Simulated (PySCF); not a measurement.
# CaC (triplet): spin, charge, geometry and surroundings

Aim: change spin, charge, geometry, field or solvent of CaC (triplet), one at a time, and compare with the base run.

Program: PySCF 2.14.0. Level of theory: each script names its method and basis. These are calculated values, not measurements.

6 further runs of the same task are left out: 6 that didn't finish.

**1. The starting structure**

CaC (triplet): 2 atoms, charge 0, spin multiplicity 3.

Bond lengths: Ca1–C2 2.070 Å.

**2. Base script**

input.py reads:

```python
from pyscf import gto, dft
from pyscf.geomopt.geometric_solver import optimize

mol = gto.M(
    atom='Ca 0 0 0; C 0 0 2.07',
    basis='crenbl',
    ecp={'Ca': 'crenbl', 'C': 'crenbl'},
    charge=0,
    spin=2,
    symmetry=True,
    verbose=4,
)
mf = dft.ROKS(mol, xc='m062x')
mf.kernel()
g = mf.nuc_grad_method()
g.grid_response = True
mol_eq = optimize(g.as_scanner(), maxsteps=30)
print('optimised geometry (angstrom)')
print(mol_eq.tostring('raw'))
print('orbital energies (hartree):', mf.mo_energy[..., max(0, mol.nelec[1]-3):mol.nelec[0]+3].round(4))
```

Run with:

```console
$ python input.py
```

Its log is not repeated here.

In short: at the starting geometry E(SCF) = -41.934753 Eh, 10 cycles, optimised bond 2.597 Å in 8 steps; the optimisation lowers the energy by 1.092 eV.

The triplet is typed in the script; nothing here shows that it is the ground state.

**3. PCM, ε = 78.36**

Variant 1 changes solvent: none (gas phase) → PCM, ε = 78.36; step after the SCF: optimize → analyze.

input.py reads:

```python
from pyscf import gto, dft, solvent

mol = gto.M(
    atom='Ca 0 0 0; C 0 0 2.07',
    basis='crenbl',
    ecp={'Ca': 'crenbl', 'C': 'crenbl'},
    charge=0,
    spin=2,
    symmetry=True,
    verbose=4,
)
mf = dft.ROKS(mol, xc='m062x')
mf = solvent.PCM(mf)
mf.with_solvent.eps = 78.36
mf.kernel()
mf.mulliken_pop()
mf.dip_moment()
print('orbital energies (hartree):', mf.mo_energy[..., max(0, mol.nelec[1]-3):mol.nelec[0]+3].round(4))
```

Run with:

```console
$ python input.py
```

Standard output:

```text
PySCF version 2.14.0

[INPUT] verbose = 4
[INPUT] num. atoms = 2
[INPUT] num. electrons = 14
[INPUT] charge = 0
[INPUT] spin (= nelec alpha-beta = 2S) = 2
[INPUT] symmetry True subgroup None
[INPUT] Mole.unit = angstrom
[INPUT] Symbol           X                Y                Z      unit          X                Y                Z       unit  Magmom
[INPUT]  1 Ca     0.000000000000   0.000000000000   0.000000000000 AA    0.000000000000   0.000000000000   0.000000000000 Bohr   0.0
[INPUT]  2 C      0.000000000000   0.000000000000   2.070000000000 AA    0.000000000000   0.000000000000   3.911733077850 Bohr   0.0

nuclear repulsion = 10.2256465878261
point group symmetry = Coov
symmetry origin: [0.         0.         0.90270763]
symmetry axis x: [1. 0. 0.]
symmetry axis y: [0. 1. 0.]
symmetry axis z: [0. 0. 1.]
num. orbitals of irrep A1 = 17
num. orbitals of irrep E1x = 8
num. orbitals of irrep E1y = 8
number of shells = 17
number of NR pGTOs = 33
number of NR cGTOs = 33
basis = crenbl
ecp = {'Ca': 'crenbl', 'C': 'crenbl'}

******** <class 'pyscf.solvent._attach_solvent.PCMSymAdaptedROKS'> ********
method = PCMSymAdaptedROKS
initial guess = minao
damping factor = 0
level_shift factor = 0
DIIS = <class 'pyscf.scf.diis.CDIIS'>
diis_start_cycle = 1
diis_space = 8
diis_damp = 0
SCF conv_tol = 1e-09
SCF conv_tol_grad = None
SCF max_cycles = 50
direct_scf = True
direct_scf_tol = 1e-13
num. doubly occ = 6  num. singly occ = 2
XC library pyscf.dft.libxc version 7.0.0
    S. Lehtola, C. Steigemann, M. J.T. Oliveira, and M. A.L. Marques.,  SoftwareX 7, 1–5 (2018)
XC functionals = m062x
    Y. Zhao and D. G. Truhlar.,  Theor. Chem. Acc. 120, 215 (2008)
    Y. Zhao and D. G. Truhlar.,  Theor. Chem. Acc. 120, 215 (2008)
radial grids:
    Treutler-Ahlrichs [JCP 102, 346 (1995); DOI:10.1063/1.469408] (M4) radial grids

becke partition: Becke, JCP 88, 2547 (1988); DOI:10.1063/1.454033
pruning grids: <function nwchem_prune>
grids dens level: 3
symmetrized grids: True
atomic radii adjust function: <function treutler_atomic_radii_adjust>
small_rho_cutoff = 0
******** <class 'pyscf.solvent.pcm.PCM'> (In testing) ********

WARN: PCM is an experimental feature. It is still in testing.
Features and APIs may be changed in the future.

lebedev_order = 29 (302 grids per sphere)
eps = 78.36
frozen = False
Freeze 0 electrons in irreps []
    14 free electrons in irreps A1 E1x E1y
Set gradient conv threshold to 3.16228e-05
tot grids = 34544
PCM E_diel = -0.00257817049235431
Solvent Energy = -0.00257817049235431
init E= -14.3320147162393
HOMO (E1y) = -0.182210617329637  LUMO (A1) = -0.117012385850563
PCM E_diel = -0.0743925929344009
Solvent Energy = -0.0743925929344009
cycle= 1 E= -41.9136210317789  delta_E= -27.6  |g|= 0.484  |ddm|= 2.19
HOMO (E1y) = -0.0134359551256324  LUMO (A1) = -0.0106897284590657
PCM E_diel = -0.00803584514100883
Solvent Energy = -0.00803584514100883
cycle= 2 E= -41.8535849195096  delta_E= 0.06  |g|= 0.435  |ddm|= 1.51
HOMO (E1y) = -0.159507138837539  LUMO (A1) = -0.0640911996391877
PCM E_diel = -0.071245991507868
Solvent Energy = -0.071245991507868
cycle= 3 E= -41.9357665484094  delta_E= -0.0822  |g|= 0.223  |ddm|= 1.24
HOMO (E1y) = -0.116054291200719  LUMO (A1) = -0.0517160232688119
PCM E_diel = -0.0506565986050082
Solvent Energy = -0.0506565986050082
cycle= 4 E= -41.9582499390278  delta_E= -0.0225  |g|= 0.0304  |ddm|= 0.362
HOMO (E1y) = -0.111478610687034  LUMO (A1) = -0.0489091300036522
PCM E_diel = -0.0466336185257969
Solvent Energy = -0.0466336185257969
cycle= 5 E= -41.9587462123401  delta_E= -0.000496  |g|= 0.00285  |ddm|= 0.113
HOMO (E1y) = -0.111626146535213  LUMO (A1) = -0.0482069408927004
PCM E_diel = -0.047278628018085
Solvent Energy = -0.047278628018085
cycle= 6 E= -41.9587532864988  delta_E= -7.07e-06  |g|= 0.000816  |ddm|= 0.0123
HOMO (E1y) = -0.111446485797478  LUMO (A1) = -0.0483135653632771
PCM E_diel = -0.0472668229965401
Solvent Energy = -0.0472668229965401
cycle= 7 E= -41.9587536131258  delta_E= -3.27e-07  |g|= 0.000189  |ddm|= 0.0035
HOMO (E1y) = -0.111392973431833  LUMO (A1) = -0.0483118021717905
PCM E_diel = -0.0473143204206717
Solvent Energy = -0.0473143204206717
cycle= 8 E= -41.9587536558562  delta_E= -4.27e-08  |g|= 9.41e-05  |ddm|= 0.00123
HOMO (E1y) = -0.111379179138784  LUMO (A1) = -0.0483164321044349
PCM E_diel = -0.0473271610485891
Solvent Energy = -0.0473271610485891
cycle= 9 E= -41.9587536623105  delta_E= -6.45e-09  |g|= 3.94e-05  |ddm|= 0.000393
HOMO (E1y) = -0.111369566578122  LUMO (A1) = -0.0483179556504743
PCM E_diel = -0.0473328669320392
Solvent Energy = -0.0473328669320392
cycle= 10 E= -41.9587536634914  delta_E= -1.18e-09  |g|= 1.91e-06  |ddm|= 0.000212
HOMO (E1y) = -0.111369103614295  LUMO (A1) = -0.0483180704862285
PCM E_diel = -0.047333153883545
Solvent Energy = -0.047333153883545
cycle= 11 E= -41.9587536634949  delta_E= -3.46e-12  |g|= 1.15e-07  |ddm|= 9.38e-06
HOMO (E1y) = -0.111369127640086  LUMO (A1) = -0.0483180942627797
PCM E_diel = -0.0473331573654582
Solvent Energy = -0.0473331573654582
Extra cycle  E= -41.9587536634949  delta_E= -2.84e-14  |g|= 2.53e-08  |ddm|= 8.94e-07
converged SCF energy = -41.9587536634949
 ** Mulliken pop  **
pop of  0 Ca 3s          -0.33646
pop of  0 Ca 4s           1.19742
pop of  0 Ca 5s           1.13049
pop of  0 Ca 6s           0.87060
pop of  0 Ca 7s           0.04737
pop of  0 Ca 3px         -0.01198
pop of  0 Ca 3py         -0.01198
pop of  0 Ca 3pz         -0.01218
pop of  0 Ca 4px          0.57409
pop of  0 Ca 4py          0.57409
pop of  0 Ca 4pz          0.58342
pop of  0 Ca 5px          0.84179
pop of  0 Ca 5py          0.84179
pop of  0 Ca 5pz          0.84227
pop of  0 Ca 6px          0.60129
pop of  0 Ca 6py          0.60129
pop of  0 Ca 6pz          0.58843
pop of  1 C 2s           -0.05549
pop of  1 C 3s            0.94578
pop of  1 C 4s            0.70903
pop of  1 C 5s            0.39337
pop of  1 C 2px           0.01399
pop of  1 C 2py           0.01399
pop of  1 C 2pz           0.01611
pop of  1 C 3px           0.15881
pop of  1 C 3py           0.15881
pop of  1 C 3pz           0.17496
pop of  1 C 4px           0.36077
pop of  1 C 4py           0.36077
pop of  1 C 4pz           0.45285
pop of  1 C 5px           0.46125
pop of  1 C 5py           0.46125
pop of  1 C 5pz           0.45204
 ** Mulliken atomic charges  **
charge of    0Ca =      1.07827
charge of    1C =     -1.07827
Dipole moment(X, Y, Z, Debye):  0.00000,  0.00000, -10.88189
orbital energies (hartree): [-1.1904 -0.5317 -0.1875 -0.1114 -0.1114 -0.0483  0.0753  0.1426]
```

Run time: 3.5 s. Hardware: 1 thread, shared host.

Result: E(SCF) = -41.958754 Eh (-0.6531 eV from the base), 11 cycles, μ = 10.88 D.

The bond length is a typed value, not an optimised one.

**4. PCM, ε = 20.5**

Variant 2 changes solvent: none (gas phase) → PCM, ε = 20.5; step after the SCF: optimize → analyze.

input.py reads:

```python
from pyscf import gto, dft, solvent

mol = gto.M(
    atom='Ca 0 0 0; C 0 0 2.07',
    basis='crenbl',
    ecp={'Ca': 'crenbl', 'C': 'crenbl'},
    charge=0,
    spin=2,
    symmetry=True,
    verbose=4,
)
mf = dft.ROKS(mol, xc='m062x')
mf = solvent.PCM(mf)
mf.with_solvent.eps = 20.5
mf.kernel()
mf.mulliken_pop()
mf.dip_moment()
print('orbital energies (hartree):', mf.mo_energy[..., max(0, mol.nelec[1]-3):mol.nelec[0]+3].round(4))
```

Run with:

```console
$ python input.py
```

Standard output:

```text
PySCF version 2.14.0

[INPUT] verbose = 4
[INPUT] num. atoms = 2
[INPUT] num. electrons = 14
[INPUT] charge = 0
[INPUT] spin (= nelec alpha-beta = 2S) = 2
[INPUT] symmetry True subgroup None
[INPUT] Mole.unit = angstrom
[INPUT] Symbol           X                Y                Z      unit          X                Y                Z       unit  Magmom
[INPUT]  1 Ca     0.000000000000   0.000000000000   0.000000000000 AA    0.000000000000   0.000000000000   0.000000000000 Bohr   0.0
[INPUT]  2 C      0.000000000000   0.000000000000   2.070000000000 AA    0.000000000000   0.000000000000   3.911733077850 Bohr   0.0

nuclear repulsion = 10.2256465878261
point group symmetry = Coov
symmetry origin: [0.         0.         0.90270763]
symmetry axis x: [1. 0. 0.]
symmetry axis y: [0. 1. 0.]
symmetry axis z: [0. 0. 1.]
num. orbitals of irrep A1 = 17
num. orbitals of irrep E1x = 8
num. orbitals of irrep E1y = 8
number of shells = 17
number of NR pGTOs = 33
number of NR cGTOs = 33
basis = crenbl
ecp = {'Ca': 'crenbl', 'C': 'crenbl'}

******** <class 'pyscf.solvent._attach_solvent.PCMSymAdaptedROKS'> ********
method = PCMSymAdaptedROKS
initial guess = minao
damping factor = 0
level_shift factor = 0
DIIS = <class 'pyscf.scf.diis.CDIIS'>
diis_start_cycle = 1
diis_space = 8
diis_damp = 0
SCF conv_tol = 1e-09
SCF conv_tol_grad = None
SCF max_cycles = 50
direct_scf = True
direct_scf_tol = 1e-13
num. doubly occ = 6  num. singly occ = 2
XC library pyscf.dft.libxc version 7.0.0
    S. Lehtola, C. Steigemann, M. J.T. Oliveira, and M. A.L. Marques.,  SoftwareX 7, 1–5 (2018)
XC functionals = m062x
    Y. Zhao and D. G. Truhlar.,  Theor. Chem. Acc. 120, 215 (2008)
    Y. Zhao and D. G. Truhlar.,  Theor. Chem. Acc. 120, 215 (2008)
radial grids:
    Treutler-Ahlrichs [JCP 102, 346 (1995); DOI:10.1063/1.469408] (M4) radial grids

becke partition: Becke, JCP 88, 2547 (1988); DOI:10.1063/1.454033
pruning grids: <function nwchem_prune>
grids dens level: 3
symmetrized grids: True
atomic radii adjust function: <function treutler_atomic_radii_adjust>
small_rho_cutoff = 0
******** <class 'pyscf.solvent.pcm.PCM'> (In testing) ********

WARN: PCM is an experimental feature. It is still in testing.
Features and APIs may be changed in the future.

lebedev_order = 29 (302 grids per sphere)
eps = 20.5
frozen = False
Freeze 0 electrons in irreps []
    14 free electrons in irreps A1 E1x E1y
Set gradient conv threshold to 3.16228e-05
tot grids = 34544
PCM E_diel = -0.00248410729420084
Solvent Energy = -0.00248410729420084
init E= -14.3319206530412
HOMO (E1y) = -0.183198634646431  LUMO (A1) = -0.118044333030342
PCM E_diel = -0.0714861140039874
Solvent Energy = -0.0714861140039874
cycle= 1 E= -41.9110794159908  delta_E= -27.6  |g|= 0.485  |ddm|= 2.19
HOMO (E1y) = -0.0108175615061832  LUMO (A1) = -0.00961611613965507
PCM E_diel = -0.00615614958689842
Solvent Energy = -0.00615614958689842
cycle= 2 E= -41.8474837723316  delta_E= 0.0636  |g|= 0.442  |ddm|= 1.56
HOMO (E1y) = -0.15976009800815  LUMO (A1) = -0.0654300165434787
PCM E_diel = -0.0662670646177268
Solvent Energy = -0.0662670646177268
cycle= 3 E= -41.9335687186906  delta_E= -0.0861  |g|= 0.225  |ddm|= 1.28
HOMO (E1y) = -0.116169604258125  LUMO (A1) = -0.0526330897968408
PCM E_diel = -0.0452070419185363
Solvent Energy = -0.0452070419185363
cycle= 4 E= -41.9566525888203  delta_E= -0.0231  |g|= 0.0286  |ddm|= 0.377
HOMO (E1y) = -0.111572032746002  LUMO (A1) = -0.0486583515246326
PCM E_diel = -0.0419667834602026
Solvent Energy = -0.0419667834602026
cycle= 5 E= -41.957080557779  delta_E= -0.000428  |g|= 0.00206  |ddm|= 0.0981
HOMO (E1y) = -0.111457892327505  LUMO (A1) = -0.0480467809109077
PCM E_diel = -0.0425199174633763
Solvent Energy = -0.0425199174633763
cycle= 6 E= -41.957085116723  delta_E= -4.56e-06  |g|= 0.000932  |ddm|= 0.011
HOMO (E1y) = -0.11124518972363  LUMO (A1) = -0.0481397924648543
PCM E_diel = -0.0424974111885388
Solvent Energy = -0.0424974111885388
cycle= 7 E= -41.9570855486601  delta_E= -4.32e-07  |g|= 0.000177  |ddm|= 0.0038
HOMO (E1y) = -0.111195576768215  LUMO (A1) = -0.0481332111515624
PCM E_diel = -0.0425464677490492
Solvent Energy = -0.0425464677490492
cycle= 8 E= -41.9570855899046  delta_E= -4.12e-08  |g|= 0.0001  |ddm|= 0.00115
HOMO (E1y) = -0.111175581427617  LUMO (A1) = -0.0481383301302951
PCM E_diel = -0.0425567316660422
Solvent Energy = -0.0425567316660422
cycle= 9 E= -41.957085597152  delta_E= -7.25e-09  |g|= 1.86e-05  |ddm|= 0.000501
HOMO (E1y) = -0.111171105940888  LUMO (A1) = -0.0481380718284623
PCM E_diel = -0.0425585972040942
Solvent Energy = -0.0425585972040942
cycle= 10 E= -41.957085597385  delta_E= -2.33e-10  |g|= 1.74e-06  |ddm|= 8.5e-05
HOMO (E1y) = -0.111170266783854  LUMO (A1) = -0.0481379383982461
PCM E_diel = -0.0425583677678144
Solvent Energy = -0.0425583677678144
Extra cycle  E= -41.9570855973845  delta_E= 5.54e-13  |g|= 2.4e-06  |ddm|= 1.01e-05
converged SCF energy = -41.9570855973845
 ** Mulliken pop  **
pop of  0 Ca 3s          -0.33671
pop of  0 Ca 4s           1.19805
pop of  0 Ca 5s           1.13027
pop of  0 Ca 6s           0.89139
pop of  0 Ca 7s           0.05527
pop of  0 Ca 3px         -0.01198
pop of  0 Ca 3py         -0.01198
pop of  0 Ca 3pz         -0.01218
pop of  0 Ca 4px          0.57430
pop of  0 Ca 4py          0.57430
pop of  0 Ca 4pz          0.58338
pop of  0 Ca 5px          0.84102
pop of  0 Ca 5py          0.84102
pop of  0 Ca 5pz          0.84143
pop of  0 Ca 6px          0.60189
pop of  0 Ca 6py          0.60189
pop of  0 Ca 6pz          0.58939
pop of  1 C 2s           -0.05570
pop of  1 C 3s            0.94910
pop of  1 C 4s            0.71415
pop of  1 C 5s            0.38412
pop of  1 C 2px           0.01408
pop of  1 C 2py           0.01408
pop of  1 C 2pz           0.01582
pop of  1 C 3px           0.15962
pop of  1 C 3py           0.15962
pop of  1 C 3pz           0.17158
pop of  1 C 4px           0.36342
pop of  1 C 4py           0.36342
pop of  1 C 4pz           0.44658
pop of  1 C 5px           0.45765
pop of  1 C 5py           0.45765
pop of  1 C 5pz           0.43405
 ** Mulliken atomic charges  **
charge of    0Ca =      1.04923
charge of    1C =     -1.04923
Dipole moment(X, Y, Z, Debye):  0.00000,  0.00000, -10.48624
orbital energies (hartree): [-1.1905 -0.5321 -0.1867 -0.1112 -0.1112 -0.0481  0.0752  0.1432]
```

Run time: 3.3 s. Hardware: 1 thread, shared host.

This run: E(SCF) = -41.957086 Eh (-0.6077 eV from the base), 10 cycles, μ = 10.49 D.

The bond length is a typed value, not an optimised one.

**5. PCM, ε = 2.27**

Variant 3 changes solvent: none (gas phase) → PCM, ε = 2.27; step after the SCF: optimize → analyze.

input.py reads:

```python
from pyscf import gto, dft, solvent

mol = gto.M(
    atom='Ca 0 0 0; C 0 0 2.07',
    basis='crenbl',
    ecp={'Ca': 'crenbl', 'C': 'crenbl'},
    charge=0,
    spin=2,
    symmetry=True,
    verbose=4,
)
mf = dft.ROKS(mol, xc='m062x')
mf = solvent.PCM(mf)
mf.with_solvent.eps = 2.27
mf.kernel()
mf.mulliken_pop()
mf.dip_moment()
print('orbital energies (hartree):', mf.mo_energy[..., max(0, mol.nelec[1]-3):mol.nelec[0]+3].round(4))
```

Run with:

```console
$ python input.py
```

Standard output:

```text
PySCF version 2.14.0

[INPUT] verbose = 4
[INPUT] num. atoms = 2
[INPUT] num. electrons = 14
[INPUT] charge = 0
[INPUT] spin (= nelec alpha-beta = 2S) = 2
[INPUT] symmetry True subgroup None
[INPUT] Mole.unit = angstrom
[INPUT] Symbol           X                Y                Z      unit          X                Y                Z       unit  Magmom
[INPUT]  1 Ca     0.000000000000   0.000000000000   0.000000000000 AA    0.000000000000   0.000000000000   0.000000000000 Bohr   0.0
[INPUT]  2 C      0.000000000000   0.000000000000   2.070000000000 AA    0.000000000000   0.000000000000   3.911733077850 Bohr   0.0

nuclear repulsion = 10.2256465878261
point group symmetry = Coov
symmetry origin: [0.         0.         0.90270763]
symmetry axis x: [1. 0. 0.]
symmetry axis y: [0. 1. 0.]
symmetry axis z: [0. 0. 1.]
num. orbitals of irrep A1 = 17
num. orbitals of irrep E1x = 8
num. orbitals of irrep E1y = 8
number of shells = 17
number of NR pGTOs = 33
number of NR cGTOs = 33
basis = crenbl
ecp = {'Ca': 'crenbl', 'C': 'crenbl'}

******** <class 'pyscf.solvent._attach_solvent.PCMSymAdaptedROKS'> ********
method = PCMSymAdaptedROKS
initial guess = minao
damping factor = 0
level_shift factor = 0
DIIS = <class 'pyscf.scf.diis.CDIIS'>
diis_start_cycle = 1
diis_space = 8
diis_damp = 0
SCF conv_tol = 1e-09
SCF conv_tol_grad = None
SCF max_cycles = 50
direct_scf = True
direct_scf_tol = 1e-13
num. doubly occ = 6  num. singly occ = 2
XC library pyscf.dft.libxc version 7.0.0
    S. Lehtola, C. Steigemann, M. J.T. Oliveira, and M. A.L. Marques.,  SoftwareX 7, 1–5 (2018)
XC functionals = m062x
    Y. Zhao and D. G. Truhlar.,  Theor. Chem. Acc. 120, 215 (2008)
    Y. Zhao and D. G. Truhlar.,  Theor. Chem. Acc. 120, 215 (2008)
radial grids:
    Treutler-Ahlrichs [JCP 102, 346 (1995); DOI:10.1063/1.469408] (M4) radial grids

becke partition: Becke, JCP 88, 2547 (1988); DOI:10.1063/1.454033
pruning grids: <function nwchem_prune>
grids dens level: 3
symmetrized grids: True
atomic radii adjust function: <function treutler_atomic_radii_adjust>
small_rho_cutoff = 0
******** <class 'pyscf.solvent.pcm.PCM'> (In testing) ********

WARN: PCM is an experimental feature. It is still in testing.
Features and APIs may be changed in the future.

lebedev_order = 29 (302 grids per sphere)
eps = 2.27
frozen = False
Freeze 0 electrons in irreps []
    14 free electrons in irreps A1 E1x E1y
Set gradient conv threshold to 3.16228e-05
tot grids = 34544
PCM E_diel = -0.00146105802337104
Solvent Energy = -0.00146105802337104
init E= -14.3308976037704
HOMO (E1y) = -0.193944572629467  LUMO (A1) = -0.129266014908415
PCM E_diel = -0.0408075308490573
Solvent Energy = -0.0408075308490573
cycle= 1 E= -41.8843879101556  delta_E= -27.6  |g|= 0.494  |ddm|= 2.18
HOMO (E1y) = 0.0170222993016607  LUMO (A1) = 0.00482110948367587
PCM E_diel = -0.000782866003067253
Solvent Energy = -0.000782866003067253
cycle= 2 E= -41.785489885132  delta_E= 0.0989  |g|= 0.501  |ddm|= 2.08
HOMO (E1y) = -0.164012162014039  LUMO (A1) = -0.0777820168586592
PCM E_diel = -0.0277315929935415
Solvent Energy = -0.0277315929935415
cycle= 3 E= -41.9169336953025  delta_E= -0.131  |g|= 0.237  |ddm|= 1.64
HOMO (E1y) = -0.120163457212193  LUMO (A1) = -0.0586383156329968
PCM E_diel = -0.0134540392650113
Solvent Energy = -0.0134540392650113
cycle= 4 E= -41.9440448298527  delta_E= -0.0271  |g|= 0.0227  |ddm|= 0.445
HOMO (E1y) = -0.114416546928254  LUMO (A1) = -0.0491650297430246
PCM E_diel = -0.0137337424890637
Solvent Energy = -0.0137337424890637
cycle= 5 E= -41.9442137511538  delta_E= -0.000169  |g|= 0.00812  |ddm|= 0.0713
HOMO (E1y) = -0.112285333670395  LUMO (A1) = -0.04862380432274
PCM E_diel = -0.0133676531566598
Solvent Energy = -0.0133676531566598
cycle= 6 E= -41.9442468322438  delta_E= -3.31e-05  |g|= 0.000896  |ddm|= 0.0186
HOMO (E1y) = -0.11202295325472  LUMO (A1) = -0.0485078726759807
PCM E_diel = -0.0133669752538691
Solvent Energy = -0.0133669752538691
cycle= 7 E= -41.9442471227374  delta_E= -2.9e-07  |g|= 0.000281  |ddm|= 0.00124
HOMO (E1y) = -0.111964973212336  LUMO (A1) = -0.0485022363164054
PCM E_diel = -0.0133635625542376
Solvent Energy = -0.0133635625542376
cycle= 8 E= -41.9442471566326  delta_E= -3.39e-08  |g|= 7.7e-05  |ddm|= 0.000746
HOMO (E1y) = -0.11194645019744  LUMO (A1) = -0.0484977324804106
PCM E_diel = -0.0133622323008435
Solvent Energy = -0.0133622323008435
cycle= 9 E= -41.9442471598341  delta_E= -3.2e-09  |g|= 1.4e-05  |ddm|= 0.000279
HOMO (E1y) = -0.111941719204712  LUMO (A1) = -0.0484956888376333
PCM E_diel = -0.0133625273209482
Solvent Energy = -0.0133625273209482
cycle= 10 E= -41.9442471599648  delta_E= -1.31e-10  |g|= 1.83e-06  |ddm|= 7.27e-05
HOMO (E1y) = -0.111940422754287  LUMO (A1) = -0.0484952603317823
PCM E_diel = -0.0133622842194748
Solvent Energy = -0.0133622842194748
Extra cycle  E= -41.9442471599606  delta_E= 4.21e-12  |g|= 3.4e-06  |ddm|= 1.36e-05
converged SCF energy = -41.9442471599606
 ** Mulliken pop  **
pop of  0 Ca 3s          -0.33808
pop of  0 Ca 4s           1.20113
pop of  0 Ca 5s           1.12961
pop of  0 Ca 6s           1.03563
pop of  0 Ca 7s           0.13412
pop of  0 Ca 3px         -0.01198
pop of  0 Ca 3py         -0.01198
pop of  0 Ca 3pz         -0.01214
pop of  0 Ca 4px          0.57535
pop of  0 Ca 4py          0.57535
pop of  0 Ca 4pz          0.58277
pop of  0 Ca 5px          0.83672
pop of  0 Ca 5py          0.83672
pop of  0 Ca 5pz          0.83739
pop of  0 Ca 6px          0.60542
pop of  0 Ca 6py          0.60542
pop of  0 Ca 6pz          0.59493
pop of  1 C 2s           -0.05726
pop of  1 C 3s            0.97568
pop of  1 C 4s            0.74466
pop of  1 C 5s            0.31710
pop of  1 C 2px           0.01481
pop of  1 C 2py           0.01481
pop of  1 C 2pz           0.01345
pop of  1 C 3px           0.16643
pop of  1 C 3py           0.16643
pop of  1 C 3pz           0.14490
pop of  1 C 4px           0.38465
pop of  1 C 4py           0.38465
pop of  1 C 4pz           0.39299
pop of  1 C 5px           0.42859
pop of  1 C 5py           0.42859
pop of  1 C 5pz           0.30313
 ** Mulliken atomic charges  **
charge of    0Ca =      0.82361
charge of    1C =     -0.82361
Dipole moment(X, Y, Z, Debye):  0.00000,  0.00000, -7.43544
orbital energies (hartree): [-1.1929 -0.5377 -0.1839 -0.1119 -0.1119 -0.0485  0.0734  0.1474]
```

It took 3.3 s on 1 thread, shared host.

Result: E(SCF) = -41.944247 Eh (-0.2583 eV from the base), 10 cycles, μ = 7.44 D.

The bond length is a typed value, not an optimised one.

[end of part 1 of 2]
